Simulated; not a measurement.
# C2H6Al2: single points with varied inputs, part 2 of 2

Gaussian basis; the settings change from run to run. Earlier steps stand in the parts before.

### Step 6. LC-wPBE/def2-TZVPP

Options: atoms shaken by 0.15 Å.

in.yaml

```yaml
crystal:
  periodic: [false, false, false]
  atoms:
    - {symbol: Al, position_ang: [-1.395955, 0.834816, -1.007905]}
    - {symbol: C, position_ang: [-0.636384, -0.548756, -0.204365]}
    - {symbol: C, position_ang: [0.523719, -0.856685, 1.113672]}
    - {symbol: Al, position_ang: [1.123231, 0.164102, -0.099604]}
    - {symbol: H, position_ang: [-2.332798, 1.953163, -1.351086]}
    - {symbol: H, position_ang: [-0.056335, 1.764286, 0.025466]}
    - {symbol: H, position_ang: [-0.898209, -1.933367, -0.685907]}
    - {symbol: H, position_ang: [0.731371, -1.884159, 0.868351]}
    - {symbol: H, position_ang: [0.354697, -0.406083, 2.202529]}
    - {symbol: H, position_ang: [2.463731, 0.564896, -0.954570]}
basis:
  gaussian: {orbitals: def2-TZVPP}
hamiltonian: {xc: {name: LC-wPBE}}
```

Started as:

```bash
$ dft run in.yaml --threads 2 --pin off --events-out ev --progress --plain --max-ram 4352MiB
```

The log of the run (excerpt; [...] marks lines left out):

```text
Functional definition: LC-wPBE
  name "LC-wPBE"
  cite "Vydrov & Scuseria, J. Chem. Phys. 125, 234109 (2006) doi:10.1063/1.2409292"
  cite "Heyd & Scuseria, J. Chem. Phys. 120, 7274 (2004) doi:10.1063/1.1668634"
  cite "Ernzerhof & Perdew, J. Chem. Phys. 109, 3313 (1998) doi:10.1063/1.476928"
  cite "Perdew, Burke & Ernzerhof, Phys. Rev. Lett. 77, 3865 (1996) doi:10.1103/PhysRevLett.77.3865"
  parent pbe
[...]
1252 factors; their error is unknown
456 factors; integrals over basis functions are off by at most 3.3e-5 eV
[...]
mean field -15355.24522184 eV, -564.2948537435 hartree, gradient 2.0e-5 eV, S^2 0.000000; 0 other end points of the search recorded, 0 dependent functions left out
reference -15355.24522185 eV, -564.2948537438 hartree; 22, 22 occupied and 208, 208 virtual orbitals, 1252 factors
Total energy: -15355.24522185 eV, -564.2948537438 hartree
```

Wall time 4.7 s (2 threads of Arm Neoverse V1, shared host).

### Step 7. HSE06/def2-mTZVP

Options: charge -1, multiplicity 2, restricted open-shell orbitals.

in.yaml

```yaml
crystal:
  periodic: [false, false, false]
  atoms:
    - {symbol: Al, position_ang: [-1.286956, 0.968848, -0.497554]}
    - {symbol: C, position_ang: [-0.601224, -0.721231, -0.116452]}
    - {symbol: C, position_ang: [0.447058, -0.909599, 0.967583]}
    - {symbol: Al, position_ang: [1.163494, 0.386841, -0.278637]}
    - {symbol: H, position_ang: [-2.386813, 1.850403, -1.191399]}
    - {symbol: H, position_ang: [0.147412, 1.808543, 0.034796]}
    - {symbol: H, position_ang: [-0.920489, -1.608328, -0.659754]}
    - {symbol: H, position_ang: [0.938523, -1.882604, 0.941416]}
    - {symbol: H, position_ang: [0.168813, -0.646419, 1.983791]}
    - {symbol: H, position_ang: [2.413482, 0.702346, -1.180890]}
basis:
  gaussian: {orbitals: def2-mTZVP}
total_charge: -1
magnetization: {spin_polarized: false, initial_magnetization: 1}
hamiltonian: {xc: {name: HSE06}}
output: {forces: true}
```

The command is unchanged.

The log of the run (excerpt; [...] marks lines left out):

```text
Functional definition: HSE06
  name "HSE06"
  cite "Heyd, Scuseria & Ernzerhof, J. Chem. Phys. 118, 8207 (2003) doi:10.1063/1.1564060"
  cite "Krukau, Vydrov, Izmaylov & Scuseria, J. Chem. Phys. 125, 224106 (2006) doi:10.1063/1.2404663"
  cite "Heyd & Scuseria, J. Chem. Phys. 120, 7274 (2004) doi:10.1063/1.1668634"
  cite "Ernzerhof & Perdew, J. Chem. Phys. 109, 3313 (1998) doi:10.1063/1.476928"
  cite "Perdew, Burke & Ernzerhof, Phys. Rev. Lett. 77, 3865 (1996) doi:10.1103/PhysRevLett.77.3865"
  parent pbe
[...]
  # The whole range is PBE's own exchange, as in plane waves. The composition of these papers is wPBEh.
[...]
956 factors; integrals over basis functions are off by at most 1.0e-3 eV
129 factors; integrals over basis functions are off by at most 3.3e-7 eV
[...]
Atom 0 at    -1.286956     0.968848    -0.497554 Å, force    -1.011618     1.152552     1.077034 eV/Å
Atom 1 at    -0.601224    -0.721231    -0.116452 Å, force     0.801990    -0.917993    -0.362208 eV/Å
Atom 2 at     0.447058    -0.909599     0.967583 Å, force    -0.227099    -0.098963     0.161698 eV/Å
Atom 3 at     1.163494     0.386841    -0.278637 Å, force    -0.322607     0.251390    -0.196030 eV/Å
Atom 4 at    -2.386813     1.850403    -1.191399 Å, force    -0.124807    -0.001515    -0.602316 eV/Å
Atom 5 at     0.147412     1.808543     0.034796 Å, force     0.336672     0.008085    -0.011289 eV/Å
Atom 6 at    -0.920489    -1.608328    -0.659754 Å, force     0.236685    -0.107097    -0.147236 eV/Å
Atom 7 at     0.938523    -1.882604     0.941416 Å, force     0.045504    -0.145585     0.034725 eV/Å
Atom 8 at     0.168813    -0.646419     1.983791 Å, force    -0.101977     0.082383     0.311344 eV/Å
Atom 9 at     2.413482     0.702346    -1.180890 Å, force     0.367257    -0.223257    -0.265722 eV/Å
Dipole moment:     0.377617    -0.484227     0.022552 e Å
```

It took 9 s on 2 threads of Arm Neoverse V1, shared host.

Largest force 1.874 eV/Å.

### Step 8. BLYP/def2-mTZVPP

This run has atoms shaken by 0.08 Å, D3(BJ) with three-body dispersion.

in.yaml

```yaml
crystal:
  periodic: [false, false, false]
  atoms:
    - {symbol: Al, position_ang: [-1.208484, 0.919864, -0.456228]}
    - {symbol: C, position_ang: [-0.670567, -0.698871, -0.225336]}
    - {symbol: C, position_ang: [0.314831, -0.987379, 0.912747]}
    - {symbol: Al, position_ang: [1.223495, 0.381731, -0.297073]}
    - {symbol: H, position_ang: [-2.304547, 1.707837, -1.302181]}
    - {symbol: H, position_ang: [0.248136, 1.793041, 0.012287]}
    - {symbol: H, position_ang: [-0.947598, -1.695518, -0.555275]}
    - {symbol: H, position_ang: [0.794082, -1.746899, 0.835499]}
    - {symbol: H, position_ang: [0.160083, -0.674728, 2.022464]}
    - {symbol: H, position_ang: [2.372815, 0.651316, -1.105922]}
basis:
  gaussian: {orbitals: def2-mTZVPP}
hamiltonian: {xc: {name: BLYP}, dispersion: d3bjatm}
output: {forces: true}
```

Launched as before.

The log of the run (excerpt; [...] marks lines left out):

```text
Functional definition: BLYP
  name "BLYP"
  cite "Becke, Phys. Rev. A 38, 3098 (1988) doi:10.1103/PhysRevA.38.3098"
  cite "Lee, Yang & Parr, Phys. Rev. B 37, 785 (1988) doi:10.1103/PhysRevB.37.785"
[...]
1178 factors; their error is unknown
[...]
mean field -15361.66931204 eV, -564.5309347039 hartree, gradient 2.2e-5 eV, S^2 0.000000; 0 other end points of the search recorded, 0 dependent functions left out
[...]
reference -15361.66969529 eV, -564.5309487881 hartree; 22, 22 occupied and 90, 90 virtual orbitals, 1178 factors
Total energy: -15362.14411657 eV, -564.5483834487 hartree
Atom 0 at    -1.208484     0.919864    -0.456228 Å, force    -2.238782     3.772834    -1.299916 eV/Å
Atom 1 at    -0.670567    -0.698871    -0.225336 Å, force     1.691495    -3.720086     1.770542 eV/Å
Atom 2 at     0.314831    -0.987379     0.912747 Å, force    -4.404044    10.895984     2.467903 eV/Å
Atom 3 at     1.223495     0.381731    -0.297073 Å, force    -2.020216    -1.175928     1.921501 eV/Å
Atom 4 at    -2.304547     1.707837    -1.302181 Å, force     0.198886     0.118372     0.225135 eV/Å
Atom 5 at     0.248136     1.793041     0.012287 Å, force    -0.277229    -0.211988    -0.003794 eV/Å
Atom 6 at    -0.947598    -1.695518    -0.555275 Å, force    -0.479809     0.182047    -0.963059 eV/Å
Atom 7 at     0.794082    -1.746899     0.835499 Å, force     5.590479    -9.808549    -0.744655 eV/Å
Atom 8 at     0.160083    -0.674728     2.022464 Å, force    -0.111113    -0.506685    -1.850763 eV/Å
Atom 9 at     2.372815     0.651316    -1.105922 Å, force     2.050333     0.453999    -1.522894 eV/Å
Dipole moment:     0.041125     0.111607     0.083332 e Å
```

Wall time 2.2 s (2 threads of Arm Neoverse V1, shared host).

Largest force 12.009 eV/Å, dipole 0.70 D.

### Step 9. BHLYP/cc-pVDZ

This run has D3(BJ) dispersion.

in.yaml

```yaml
crystal:
  periodic: [false, false, false]
  atoms:
    - {symbol: Al, position_ang: [-1.286956, 0.968848, -0.497554]}
    - {symbol: C, position_ang: [-0.601224, -0.721231, -0.116452]}
    - {symbol: C, position_ang: [0.447058, -0.909599, 0.967583]}
    - {symbol: Al, position_ang: [1.163494, 0.386841, -0.278637]}
    - {symbol: H, position_ang: [-2.386813, 1.850403, -1.191399]}
    - {symbol: H, position_ang: [0.147412, 1.808543, 0.034796]}
    - {symbol: H, position_ang: [-0.920489, -1.608328, -0.659754]}
    - {symbol: H, position_ang: [0.938523, -1.882604, 0.941416]}
    - {symbol: H, position_ang: [0.168813, -0.646419, 1.983791]}
    - {symbol: H, position_ang: [2.413482, 0.702346, -1.180890]}
basis:
  gaussian: {orbitals: cc-pVDZ}
hamiltonian: {xc: {name: BHLYP}, dispersion: d3bj}
```

Same command.

The log of the run:

```text
Functional definition: BHLYP
  name "BHLYP"
  cite "Becke, J. Chem. Phys. 98, 1372 (1993) doi:10.1063/1.464304"
  cite "Becke, Phys. Rev. A 38, 3098 (1988) doi:10.1103/PhysRevA.38.3098"
  cite "Lee, Yang & Parr, Phys. Rev. B 37, 785 (1988) doi:10.1103/PhysRevB.37.785"
  parameter a = 0.5
  exchange = (1 - a)*b88_x + a*exact_x
  correlation = lyp_c
883 factors; integrals over basis functions are off by at most 1.2e-3 eV
mean field evaluation 1: about -15353.4107 eV, gradient 5.5e1 eV
mean field evaluation 2: about -15340.0355 eV, gradient 8.3e1 eV
mean field evaluation 4: about -15361.9640 eV, gradient 2.3e0 eV
mean field evaluation 8: about -15362.2784 eV, gradient 3.1e-1 eV
mean field evaluation 16: about -15362.2788 eV, gradient 1.3e-4 eV
mean field -15362.27882475 eV, -564.5533338829 hartree, gradient 2.6e-5 eV, S^2 0.000000; 0 other end points of the search recorded, 0 dependent functions left out
reference -15362.27901571 eV, -564.5533409005 hartree; 22, 22 occupied and 72, 72 virtual orbitals, 883 factors
Total energy: -15362.61407723 eV, -564.5656541844 hartree
```

Wall time 2.4 s (2 threads of Arm Neoverse V1, shared host).

### Step 10. BHLYP/def2-TZVP

Set apart from the defaults: charge +1, multiplicity 2, restricted open-shell orbitals, D3(BJ) dispersion, high accuracy.

Changes to in.yaml since step 9:

```diff
@@ -14,3 +14,7 @@
 basis:
-  gaussian: {orbitals: cc-pVDZ}
+  gaussian: {orbitals: def2-TZVP}
+total_charge: 1
+magnetization: {spin_polarized: false, initial_magnetization: 1}
 hamiltonian: {xc: {name: BHLYP}, dispersion: d3bj}
+accuracy: high
+output: {forces: true}
```

Launched as before.

The log of the run (excerpt; [...] marks lines left out):

```text
Functional definition: BHLYP
  name "BHLYP"
  cite "Becke, J. Chem. Phys. 98, 1372 (1993) doi:10.1063/1.464304"
  cite "Becke, Phys. Rev. A 38, 3098 (1988) doi:10.1103/PhysRevA.38.3098"
  cite "Lee, Yang & Parr, Phys. Rev. B 37, 785 (1988) doi:10.1103/PhysRevB.37.785"
[...]
3199 factors; integrals over basis functions are off by at most 3.4e-9 eV
[...]
mean field -15356.35162712 eV, -564.3355133878 hartree, gradient 3.9e-8 eV, S^2 0.750000; 1 other end points of the search recorded, 0 dependent functions left out
[...]
reference -15356.35165868 eV, -564.3355145476 hartree; 22, 21 occupied and 150, 151 virtual orbitals, 3199 factors
Total energy: -15356.68672021 eV, -564.3478278315 hartree
Atom 0 at    -1.286956     0.968848    -0.497554 Å, force    -1.290488     1.678541    -0.166196 eV/Å
Atom 1 at    -0.601224    -0.721231    -0.116452 Å, force     0.749275    -1.632454     1.260635 eV/Å
Atom 2 at     0.447058    -0.909599     0.967583 Å, force    -1.548633    -1.168856    -1.007591 eV/Å
Atom 3 at     1.163494     0.386841    -0.278637 Å, force     1.865074     1.032852    -0.025113 eV/Å
Atom 4 at    -2.386813     1.850403    -1.191399 Å, force     0.273575    -0.346329     0.243360 eV/Å
Atom 5 at     0.147412     1.808543     0.034796 Å, force    -0.088700    -0.472172    -0.335410 eV/Å
Atom 6 at    -0.920489    -1.608328    -0.659754 Å, force     0.460000     0.193934    -0.019121 eV/Å
Atom 7 at     0.938523    -1.882604     0.941416 Å, force    -0.343124     0.226008     0.060791 eV/Å
Atom 8 at     0.168813    -0.646419     1.983791 Å, force     0.369415     0.637476    -0.199554 eV/Å
Atom 9 at     2.413482     0.702346    -1.180890 Å, force    -0.446393    -0.148999     0.188199 eV/Å
Dipole moment:    -0.187945     0.091150     0.021721 e Å
```

It took 46 s on 2 threads of Arm Neoverse V1, shared host; peak memory 1 GiB.

Largest force 2.194 eV/Å.

### Step 11. The runs in one table

```tsv
level	charge	multiplicity	geometry	functions	energy (eV)	time
BHLYP/cc-pVDZ	1	2	shaken	94	-15354.118	7 s
PBE/pcseg-2	-1	2	shaken	212	-15354.887	14 s
PBE/aug-pcseg-2	0	1	shaken	330	-15374.493	9 s
PBE/cc-pVTZ	1	2	relaxed, point charge	212	-15346.094	7.5 s
LC-wPBE/def2-TZVPP	0	1	shaken	230	-15355.245	4.7 s
HSE06/def2-mTZVP	-1	2	relaxed	100	-15355.057	9 s
BLYP/def2-mTZVPP	0	1	shaken	112	-15362.144	2.2 s
BHLYP/cc-pVDZ	0	1	relaxed	94	-15362.614	2.4 s
BHLYP/def2-TZVP	1	2	relaxed	172	-15356.687	46 s
```

### Step 12. Results

The summary covers parts 1 to 2.

```
quantity                    value
    runs                        9
quickest  BLYP/def2-mTZVPP, 2.2 s
 slowest    BHLYP/def2-TZVP, 46 s
```

**Reading.** The runs differ in state or geometry as well as level, so their energies can't be set against each other. Run time spans a factor of 21, from BLYP/def2-mTZVPP to BHLYP/def2-TZVP. The jobs differ in tasks and options as well as level.
